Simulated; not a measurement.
# Ta4N5: Ga on a Ta site, part 2 of 3

Aim: put Ga on a Ta site into a supercell of Ta4N5 (I4/m host), relax it, and see where its spin, its levels and any extra charge sit.

DFT PBE, scalar-relativistic, plane waves, PAW. Earlier steps stand in the parts before.

## 4. The neutral defect

Input file input.yaml:

```yaml
crystal:
  lattice:
    - [3.43627, -3.43627, -6.412429]
    - [-3.436271, 3.436271, -6.412429]
    - [6.872541, 6.872541, -4.274953]
  atoms:
    - { symbol: Ga, position: [0.3375854556, 0.5272780079, 0.2028388818], spin: 0.2 }
    - { symbol: Ta, position: [0.3464365346, 0.524826215, 0.6941357033] }
    - { symbol: Ta, position: [0.6787475676, 0.8578022346, 0.1938822507] }
    - { symbol: Ta, position: [0.6804089893, 0.8588946351, 0.6920281981] }
    - { symbol: Ta, position: [0.014165588, 0.1924278794, 0.1916570901] }
    - { symbol: Ta, position: [0.0098359019, 0.1945604085, 0.6939626381] }
    - { symbol: Ta, position: [0.6644854622, 0.2798978217, 0.0835449765] }
    - { symbol: Ta, position: [0.6669422769, 0.2802556028, 0.5880127041] }
    - { symbol: Ta, position: [0.9981237082, 0.6088567294, 0.0903849476] }
    - { symbol: Ta, position: [0.9984208929, 0.6102302767, 0.5899432984] }
    - { symbol: Ta, position: [0.3326608238, 0.9427672497, 0.0903087348] }
    - { symbol: Ta, position: [0.3258346601, 0.9420806449, 0.5877321347] }
    - { symbol: Ta, position: [0.6708287754, 0.059455937, 0.4091681256] }
    - { symbol: Ta, position: [0.6700248848, 0.0548856853, 0.9097411226] }
    - { symbol: Ta, position: [-0.005834541, 0.389164988, 0.4100856789] }
    - { symbol: Ta, position: [0.005004162, 0.3920456312, 0.907989244] }
    - { symbol: Ta, position: [0.3371000125, 0.7297138762, 0.4111598961] }
    - { symbol: Ta, position: [0.3469175609, 0.7143128613, 0.9086792148] }
    - { symbol: Ta, position: [0.9901146539, 0.8079445826, 0.3048322978] }
    - { symbol: Ta, position: [0.9901402143, 0.8096454089, 0.805804656] }
    - { symbol: Ta, position: [0.3181487606, 0.1392376122, 0.3077649369] }
    - { symbol: Ta, position: [0.3217236267, 0.1402162448, 0.8054764061] }
    - { symbol: Ta, position: [0.6551269642, 0.476006369, 0.3088780432] }
    - { symbol: Ta, position: [0.6539135831, 0.4719919695, 0.8090339365] }
    - { symbol: "N", position: [0.4951714695, 0.4999152204, 0.0085587915], spin: 0.2 }
    - { symbol: "N", position: [0.4992432816, 0.5031354512, 0.4996394605] }
    - { symbol: "N", position: [0.8343574721, 0.8327311735, 0.0002597726] }
    - { symbol: "N", position: [0.834753748, 0.8335005979, 0.499025916] }
    - { symbol: "N", position: [0.1678522472, 0.1665489541, -0.0009390251] }
    - { symbol: "N", position: [0.1633011438, 0.1690852982, 0.4995603549] }
    - { symbol: "N", position: [0.1708133165, 0.7592932705, 0.1066668044], spin: 0.2 }
    - { symbol: "N", position: [0.1602659196, 0.7645286097, 0.6087074798] }
    - { symbol: "N", position: [0.4979311772, 0.0993222483, 0.1066174925] }
    - { symbol: "N", position: [0.4973336115, 0.0966582471, 0.6067901836] }
    - { symbol: "N", position: [0.8309038925, 0.4306558741, 0.1066917323] }
    - { symbol: "N", position: [0.8316941064, 0.4363825053, 0.6067531982] }
    - { symbol: "N", position: [0.5062914274, 0.2982521559, 0.2942107295], spin: 0.2 }
    - { symbol: "N", position: [0.507907658, 0.2915770817, 0.7995188655] }
    - { symbol: "N", position: [0.8389945729, 0.6293327651, 0.3004917948] }
    - { symbol: "N", position: [0.8407602718, 0.6258010647, 0.7997078241] }
    - { symbol: "N", position: [0.1712683587, 0.9611734149, 0.3010064017] }
    - { symbol: "N", position: [0.1743364288, 0.9607831162, 0.7994750953] }
    - { symbol: "N", position: [0.8252641162, 0.0426412766, 0.1984699664] }
    - { symbol: "N", position: [0.8266106898, 0.0407193025, 0.698636836] }
    - { symbol: "N", position: [0.1587133547, 0.3760562615, 0.2046558395], spin: 0.2 }
    - { symbol: "N", position: [0.1624748042, 0.3731168177, 0.6974823759] }
    - { symbol: "N", position: [0.4867593781, 0.7048735843, 0.2055461445], spin: 0.2 }
    - { symbol: "N", position: [0.4913183491, 0.7107556788, 0.6984685929] }
    - { symbol: "N", position: [0.1678015858, 0.5722087816, 0.3895265809], spin: 0.2 }
    - { symbol: "N", position: [0.1715168333, 0.5693077425, 0.8934127042] }
    - { symbol: "N", position: [0.5089768246, 0.9044070082, 0.3915982006] }
    - { symbol: "N", position: [0.5025096162, 0.9005563977, 0.8923787949] }
    - { symbol: "N", position: [0.8365744351, 0.2297074135, 0.3916650531] }
    - { symbol: "N", position: [0.8399552915, 0.231764469, 0.8930828967] }
magnetization:
  spin_polarized: true
basis:
  ecutwfc: 420
  fft_grid_basis: typed
kpoints:
  mp_grid: { grid: [2, 2, 1] }
hamiltonian:
  xc: pbe
  pseudopotentials: { kind: paw }
scf:
  occupations: { method: gaussian, width: 0.05 }
output:
  forces: true
  stress: false
  eigenvalues: true
  bader: true
  write_density: true
  volumetric_format: npy
  populations: true
```

Launch:

```
$ dft run input.yaml --threads 8 --pin off --max-ram 16384MiB --backend cpu --events-out ev --progress --plain --runs-dir out
```

The log of the run:

```text
Warning: RAYON_NUM_THREADS=8 ignored (pool sized by the plan → 8); use --threads N
[... 10 set-up lines as earlier in the session ...]
Crystal: 54 atoms, lattice volume = 605.741 Å³
Basis set: ecut = 420 eV, 11849 PW (Γ), exchange–correlation on 108×108×144 points (8 copies of the dense FFT grid, shifted against one another)
Bands: 286, of which v1, the nominal top of the filled ones, is band 231 counted from 1 (230 counted from 0)
[... 2 set-up lines as earlier in the session ...]
Magnetic group: BNS 1.1 (UNI 1), of the structure as read, at distance tolerance 8.5e-5 Å
k-points: 4
[... 7 set-up lines as earlier in the session ...]
Initial density: superposition of atomic densities (chi_scale 0.1, normalization cell, long waves kept (reshape's long-wave potential 0.17 eV rms))
Starting moments: Σ|m| = 1.4 μB on 7 of 54 sites
[... 2 set-up lines as earlier in the session ...]
SCF iter   1: F=—  HF=-243788.668464 eV  |F-HF|=—  |Δ(HF+E_count)|=         —  Δρ=3.74e-2 (↑3.74e-2 ↓3.63e-2)  dr2=5.87e1  dr2_m=1.11e-1  M=0.010 μB ∫|m|=0.199 μB  β_m=0.30  ethr=3.10e-3  ⟨swp⟩=6.0  Hψ=8394  notcnv=0  defer=156
Mixer restart at iter 1: flushing history
preconditioner: auto → Resta (q_TF=auto, 2.608 Å⁻¹)  ε∞=7.2  [insulator: Δε(μ)=0.113 eV  Ē_g=10.118 eV  σ=0.050 eV  W_gap=0.88  n_scr=190 (ndim 8)  ℏωp=25.2 eV  f_vac=0.000  D(μ)=4.60/eV (n_scr^D=14)  ε∞_Penn≈7.2]
spin=Collinear: Resta preconditioning applied to the charge; magnetization (m = ρ↑ − ρ↓) channel mixes plain (no charge-response kernel on spin).
SCF iter   2: F=—  HF=-243786.543411 eV  |F-HF|=—  |Δ(HF+E_count)|=    2.13e0  Δρ=2.17e-2 (↑2.11e-2 ↓2.17e-2)  dr2=1.27e1  dr2_m=5.94e-2  M=0.003 μB ∫|m|=0.155 μB  β_m=0.43  ethr=3.10e-3  ⟨swp⟩=2.2  Hψ=3574  notcnv=0  defer=392
[... 9 lines left out ...]
SCF iter  12: F=—  HF=-243800.016639 eV  |F-HF|=—  |Δ(HF+E_count)|=   4.72e-6  Δρ=6.50e-6 (↑6.50e-6 ↓6.49e-6)  dr2=1.65e-6  dr2_m=3.66e-10  M=0.000 μB ∫|m|=0.000 μB  β_m=0.75  ethr=1.66e-9  ⟨swp⟩=2.0  Hψ=3400  notcnv=0  defer=390
SCF iter  13: F=—  HF=-243800.016639 eV  |F-HF|=—  |Δ(HF+E_count)|=   8.12e-7  Δρ=1.86e-6 (↑1.82e-6 ↓1.86e-6)  dr2=1.30e-7  dr2_m=4.12e-11  M=-0.000 μB ∫|m|=0.000 μB  β_m=0.81  ethr=3.57e-10  ⟨swp⟩=2.0  Hψ=3400  notcnv=0  defer=390
SCF iter  14: F=-243800.016640 eV  HF=-243800.016640 eV  |F-HF|=2.68e-8  |Δ(HF+E_count)|=   1.35e-7  Δρ=9.62e-7 (↑9.46e-7 ↓9.62e-7)  dr2=4.59e-8  dr2_m=1.28e-12  M=-0.000 μB ∫|m|=0.000 μB  ethr=2.16e-11  ⟨swp⟩=14.1  Hψ=12557  notcnv=0
SCF 1 converged in 14 iterations: F = -243800.016640 eV  dr2 = 4.59e-8
WARN: the starting moments were not kept: the SCF closed with an absolute magnetisation of 3.9e-6 μB, where they sum to 1.4 μB in size (7 sites). That is at most 0.1 of that sum. Measured as dr2_m measures the in/out step, that magnetisation stands 2.8e-13 eV from none, at or under the dr2_threshold of 1.0e-7 eV: it is no larger than a step whose dr2_m would equal this threshold. The system may hold no moment; this SCF shows only that its start led to no more than that. To try another start: raise the starting moments (crystal.atoms[].spin, magnetization.per_species, magnetization.initial_magnetization, or on a non-collinear deck that types none of these the spinor_matrix: blocks that start its atoms; where the total moment is fixed, keep their sum and leave initial_magnetization as it is; typed ones take the place of any that the run laid by itself, positive ones on a crystal's lanthanoids without a Hubbard term where scf.initial_density.shell_occupations: [] is typed) or, if the notice of its spin-set hold's release reads "site moments contracting" or "site moments show no strong build", lengthen the hold (scf.mixing.spin_hold: { on: { confirm: 4 } }). Each may lead to a state that holds a moment. A second SCF, from the converged charge density, with the starting moments and any scf.initial_density.shell_occupations laid on it anew, would have followed, and was not run: the deck does not ask for one (magnetization.retry_lost_moments is false, the default). To let it run, set magnetization.retry_lost_moments: true and run the deck again, where that key's refused combinations let it; where memory then withholds it, that run's warning says so.
SCF converged after 14 iterations
Magnetization: -0.0000 μB (231.0000 up, 231.0000 down)
Absolute magnetization: 0.0000 μB (∫|ρ↑−ρ↓|, with the PAW one-centre terms)
Spin contamination: 0.0000 ħ² per cell (⟨S²⟩ above its minimum at these occupations)
Per-site moments (μB) at R_I (Å): [(3.25492136245066e-8, 0.8626413748521254), (-1.5473339619698543e-8, 0.8546439957558748), (-1.6954028456775744e-9, 0.8566159254686684), (-3.209329706204391e-8, 0.8535559854960392), (-7.533282724416952e-9, 0.8519343914192536), (-1.1548386966297793e-8, 0.8579874108986002), (7.498094034117773e-8, 0.836354066355029), (-4.952456545789052e-8, 0.8594434275552991), (6.02406658592559e-8, 0.8569619014978932), (4.542006692899109e-8, 0.8570340363190753), (5.863452251223057e-8, 0.8606059206788546), (-5.681638266374212e-8, 0.8572852056718369), (-4.059564195431993e-9, 0.8606039942252707), (-4.035316974211487e-8, 0.8555596124497113), (5.0166716643259456e-8, 0.8590412411337208), (-4.9878005229802954e-8, 0.8598617202688849), (6.780288837119924e-8, 0.8562941368896565), (8.02431121799425e-8, 0.8299602843134677), (3.580756857450974e-8, 0.8588829467195168), (-1.6560121619412787e-8, 0.8581472356389258), (5.2075557609609014e-8, 0.853468570516889), (-9.458031724021852e-9, 0.8560751182002243), (5.498740193122445e-8, 0.8482478732448228), (-2.1397558530332184e-8, 0.883143479336495), (-1.706682682650547e-7, 0.8299602843134677), (-1.3156270567014935e-8, 0.8482478732448228), (8.254389908268543e-9, 0.8555596124497113), (2.261362135184414e-9, 0.8535559854960392), (1.098093092471273e-8, 0.8519343914192536), (-3.4200576032075305e-9, 0.853468570516889), (-1.6483433646138044e-7, 0.8869522951482882), (6.380250824521775e-9, 0.8727085305879967), (-1.9996045502136418e-8, 0.8826266565606757), (-6.618428435156539e-9, 0.8979309612333841), (-1.0399642691082507e-8, 0.8852269727174321), (1.630077769043753e-8, 0.8739394283150548), (-1.6535298122174115e-7, 0.8774224230152149), (8.544162141285626e-9, 0.883725761049921), (-9.263072647571685e-9, 0.8799091187570048), (2.5476803366751215e-8, 0.887895110287138), (-6.488817761181363e-9, 0.8740970984181411), (9.315173146854288e-9, 0.8777486604585396), (2.3320106443987027e-8, 0.8877504302688387), (1.2940455799718525e-8, 0.8826177621455494), (-1.404391270444843e-7, 0.8717305019229992), (1.209266098257492e-8, 0.8839014694698918), (-1.24721858848408e-7, 0.8710538949090245), (1.4291990692162939e-8, 0.8848526427247), (-1.5813844506735964e-7, 0.8634001079787176), (-5.663163658834241e-9, 0.8786899381898283), (1.0714443380041645e-8, 0.87218236863075), (-4.2976359527723235e-9, 0.880037505422166), (5.504880664882606e-9, 0.8608024397530372), (-1.807727781050958e-9, 0.8854355453785362)]
Free energy (F): -243800.016640 eV
Harris-Foulkes:  -243800.016640 eV  (|F-HF|=2.68e-8)
Internal energy: -243800.016210 eV  (E = F + TS)
E sigma→0 (E₀):  -243800.016425 eV
Entropy (-TS):   -0.000430 eV (-0.008 meV/atom)
Fermi energy:    17.604615 eV
--- Per-component energies (eV) ---
  E_band       = -2060.802938
  E_kinetic    = 12492.327921
  E_local      = -20736.510229  (includes V_loc(G=0)·N_el)
  E_nonlocal   = 2128.323720
  E_hartree    = 7366.584097
  E_xc         = -6916.924858
  E_vxc        = -7071.361647  (∫ρ·V_xc dr)
  E_paw        = -198943.035096  (= ΣΔE_a)
  E_vpaw       = -3606.759499  (= ΣTr[D̂ρ^β])
  E_aug_tail   = 0.006397  (compensation charges beyond the density's cutoff)
  E_ewald      = -39190.788161
  E_smearing   = -0.000430  (= −TS)
  E_closure    = 0.000000  (closes the sum)
  Σ components = -243800.016640   (vs F -243800.016640, Δ=0.00e0)
--- Forces (eV/Å), atoms counted from 1 ---
  atom   1  Ga     0.00259658    -0.00742018     0.00024359
  atom   2  Ta    -0.00646027    -0.00229937     0.00829887
  atom   3  Ta    -0.01260588     0.00914419    -0.00377236
  atom   4  Ta     0.00333011    -0.00979772    -0.00489601
  atom   5  Ta    -0.00947935    -0.00830269     0.00055069
  atom   6  Ta    -0.00275250     0.01542359    -0.00313943
  atom   7  Ta    -0.00361387     0.00173919    -0.00164688
  atom   8  Ta     0.01166811     0.00081988    -0.00060226
  atom   9  Ta     0.00592560    -0.01205071     0.01280945
  atom  10  Ta     0.00674716    -0.00572499    -0.00608209
  atom  11  Ta    -0.01107663     0.00782283    -0.00897096
  atom  12  Ta    -0.00642524    -0.00534623     0.00807085
  atom  13  Ta    -0.00570758     0.00275670     0.00491116
  atom  14  Ta    -0.00369133     0.00367687    -0.01012064
  atom  15  Ta     0.00143128     0.00159121    -0.00994073
  atom  16  Ta    -0.00534483    -0.00176400     0.00140862
  atom  17  Ta    -0.00442124     0.01466698    -0.00115921
  atom  18  Ta     0.00051502     0.00775889     0.00728233
  atom  19  Ta    -0.00616873    -0.00819442    -0.00568186
  atom  20  Ta     0.01163297     0.00536934     0.00563684
  atom  21  Ta    -0.00199269    -0.00542239    -0.01559808
  atom  22  Ta    -0.00086647     0.00704586    -0.01217060
  atom  23  Ta    -0.00153005    -0.01032180     0.02155031
  atom  24  Ta     0.00931434    -0.00057089     0.00661430
  atom  25  N      0.00858351     0.00080888     0.00093742
  atom  26  N      0.01021330     0.01451889    -0.00164655
  atom  27  N     -0.00706713    -0.00764758     0.00125462
  atom  28  N      0.00080153     0.00374300     0.00189704
  atom  29  N     -0.00271264    -0.00658345    -0.00170841
  atom  30  N      0.00122791    -0.00208854     0.00162115
  atom  31  N     -0.00904277     0.00228507    -0.00591977
  atom  32  N      0.00511561    -0.00695605    -0.00182837
  atom  33  N      0.00409609    -0.00292258    -0.00045195
  atom  34  N     -0.00360402     0.00222659     0.00529581
  atom  35  N     -0.00234611    -0.00734675     0.00309564
  atom  36  N     -0.00185245    -0.00499768     0.00002464
  atom  37  N      0.00025399    -0.00885913     0.00414146
  atom  38  N     -0.00742400     0.00309706    -0.00192534
  atom  39  N      0.00836796     0.00317895    -0.00705333
  atom  40  N     -0.00148999    -0.00280943    -0.01082576
  atom  41  N      0.00834539     0.00292847     0.00277971
  atom  42  N     -0.00123552    -0.00468231     0.00632525
  atom  43  N      0.00056228     0.00049863     0.00131392
  atom  44  N     -0.00429329    -0.00005741     0.00795381
  atom  45  N      0.00998895     0.00182868     0.00280621
  atom  46  N     -0.00015881    -0.00099410    -0.00669942
  atom  47  N      0.00537174     0.00142462     0.00441610
  atom  48  N      0.01034875     0.00805719     0.00111627
  atom  49  N      0.00190885     0.00402658    -0.00285828
  atom  50  N     -0.00503335    -0.00950629    -0.00005029
  atom  51  N     -0.00328587     0.00793299     0.00355353
  atom  52  N     -0.00053654    -0.00688335     0.00053219
  atom  53  N     -0.00045764     0.01158089    -0.00261396
  atom  54  N      0.00435241     0.00364477     0.00090979
  max |Σ_I F_I| component: 4.68e-5 eV/Å
--- Band table (eV; the first three rows and the last of 8) ---
[... 4 lines left out ...]
--- Löwdin populations: 54 sites ---
  site symbol       q [e]    m [muB]
     0     Ga     12.3758     0.0000
     1     Ta     12.0071    -0.0000
     2     Ta     11.9990    -0.0000
     3     Ta     11.9863    -0.0000
     4     Ta     12.0034    -0.0000
     5     Ta     11.9988    -0.0000
     6     Ta     11.9449     0.0000
     7     Ta     12.0593    -0.0000
     8     Ta     11.9726     0.0000
     9     Ta     11.9780     0.0000
    10     Ta     11.9756     0.0000
    11     Ta     12.0309    -0.0000
    12     Ta     11.9727    -0.0000
    13     Ta     12.0245    -0.0000
    14     Ta     12.0025     0.0000
    15     Ta     12.0257    -0.0000
    16     Ta     12.0113     0.0000
    17     Ta     11.9475     0.0000
    18     Ta     11.9658     0.0000
    19     Ta     12.0078    -0.0000
    20     Ta     11.9574     0.0000
    21     Ta     11.9838    -0.0000
    22     Ta     11.9590     0.0000
    23     Ta     12.0930    -0.0000
    24      N      5.6494    -0.0000
    25      N      5.6400    -0.0000
    26      N      5.6481     0.0000
    27      N      5.6477     0.0000
    28      N      5.6489     0.0000
    29      N      5.6479    -0.0000
    30      N      5.7765    -0.0000
    31      N      5.7307     0.0000
    32      N      5.7419    -0.0000
    33      N      5.7708    -0.0000
    34      N      5.7509    -0.0000
    35      N      5.7337     0.0000
    36      N      5.7945    -0.0000
    37      N      5.7446     0.0000
    38      N      5.7262    -0.0000
    39      N      5.7513     0.0000
    40      N      5.7254    -0.0000
    41      N      5.7553     0.0000
    42      N      5.7648     0.0000
    43      N      5.7456     0.0000
    44      N      5.7585    -0.0000
    45      N      5.7415     0.0000
    46      N      5.7588    -0.0000
    47      N      5.7441     0.0000
    48      N      5.7631    -0.0000
    49      N      5.7434    -0.0000
    50      N      5.7349     0.0000
    51      N      5.7466    -0.0000
    52      N      5.7201     0.0000
    53      N      5.7295     0.0000
  spilling = 0.004074 (of n_electrons = 462.000000)
--- Bader charges: 54 sites ---
  site symbol  charge [e]  shift [e]    m [muB]
     0     Ga      1.6553     0.0067     0.0000
     1     Ta      2.1029     0.0003     0.0000
     2     Ta      2.1091     0.0002     0.0000
     3     Ta      2.1334     0.0004     0.0000
     4     Ta      2.1019     0.0003     0.0000
     5     Ta      2.1229     0.0004     0.0000
     6     Ta      2.1711     0.0009     0.0000
     7     Ta      2.0196     0.0001     0.0000
     8     Ta      2.1310     0.0002     0.0000
     9     Ta      2.1519     0.0005     0.0000
    10     Ta      2.1219     0.0002     0.0000
    11     Ta      2.0632     0.0002     0.0000
    12     Ta      2.1621     0.0007     0.0000
    13     Ta      2.0816     0.0002     0.0000
    14     Ta      2.0950     0.0004     0.0000
    15     Ta      2.0826     0.0002     0.0000
    16     Ta      2.0734     0.0003     0.0000
    17     Ta      2.1666     0.0010     0.0000
    18     Ta      2.1445     0.0005     0.0000
    19     Ta      2.1078     0.0004     0.0000
    20     Ta      2.1406     0.0003     0.0000
    21     Ta      2.1451     0.0005     0.0000
    22     Ta      2.1319     0.0003     0.0000
    23     Ta      1.9483     0.0006     0.0000
    24      N     -1.5343     0.0037     0.0000
    25      N     -1.6063     0.0026     0.0000
    26      N     -1.6088     0.0023     0.0000
    27      N     -1.6012     0.0024     0.0000
    28      N     -1.6082     0.0023     0.0000
    29      N     -1.6051     0.0024     0.0000
    30      N     -1.6771     0.0005     0.0000
    31      N     -1.7068     0.0001     0.0000
    32      N     -1.6970     0.0004     0.0000
    33      N     -1.6951     0.0006     0.0000
    34      N     -1.6957     0.0005     0.0000
    35      N     -1.6966     0.0001     0.0000
    36      N     -1.6724     0.0004     0.0000
    37      N     -1.7016     0.0003     0.0000
    38      N     -1.7058     0.0000     0.0000
    39      N     -1.7028     0.0004     0.0000
    40      N     -1.7034     0.0000     0.0000
    41      N     -1.6862     0.0004     0.0000
    42      N     -1.6920     0.0006     0.0000
    43      N     -1.6987     0.0003     0.0000
    44      N     -1.6640     0.0008     0.0000
    45      N     -1.6993     0.0003     0.0000
    46      N     -1.6640     0.0008     0.0000
    47      N     -1.6874     0.0003     0.0000
    48      N     -1.6522     0.0008     0.0000
    49      N     -1.7078     0.0002     0.0000
    50      N     -1.6986     0.0002     0.0000
    51      N     -1.7021     0.0003     0.0000
    52      N     -1.7007     0.0001     0.0000
    53      N     -1.6926     0.0002     0.0000
  estimated error of the sums over rays = 8.1e-4 e
```

Run time: 3.4 min. Hardware: 8 threads of Arm Neoverse N1, shared host; peak memory 5.2 GiB.

Density of the defect cell less that of the perfect one in a lattice plane of the grid's cell (edges 8.05 and 8.05 Å, at 0.192 of the third edge), which holds Ga and Ta and N.

Ten even steps from ' ' (-1.81 e/Å³) to '@' (24.67 e/Å³):
```
                                                
                                                
                                                
                                                
                                                
                                                
                                                
                                                
              ::@@--                            
                **==                            
                                                
                                                
                                                
                                                
                                                
                                                
                                                
                                                
                                                
                                                
```
Columns run along the first of these edges and rows up along the second, over one cell in 24 and 20 even steps from the bottom left corner. Atoms in the plane (fractional): Ga at (0.34, 0.53), Ta at (0.68, 0.86), Ta at (0.01, 0.19), N at (0.83, 0.04), N at (0.16, 0.38), N at (0.49, 0.70).

[end of part 2 of 3]
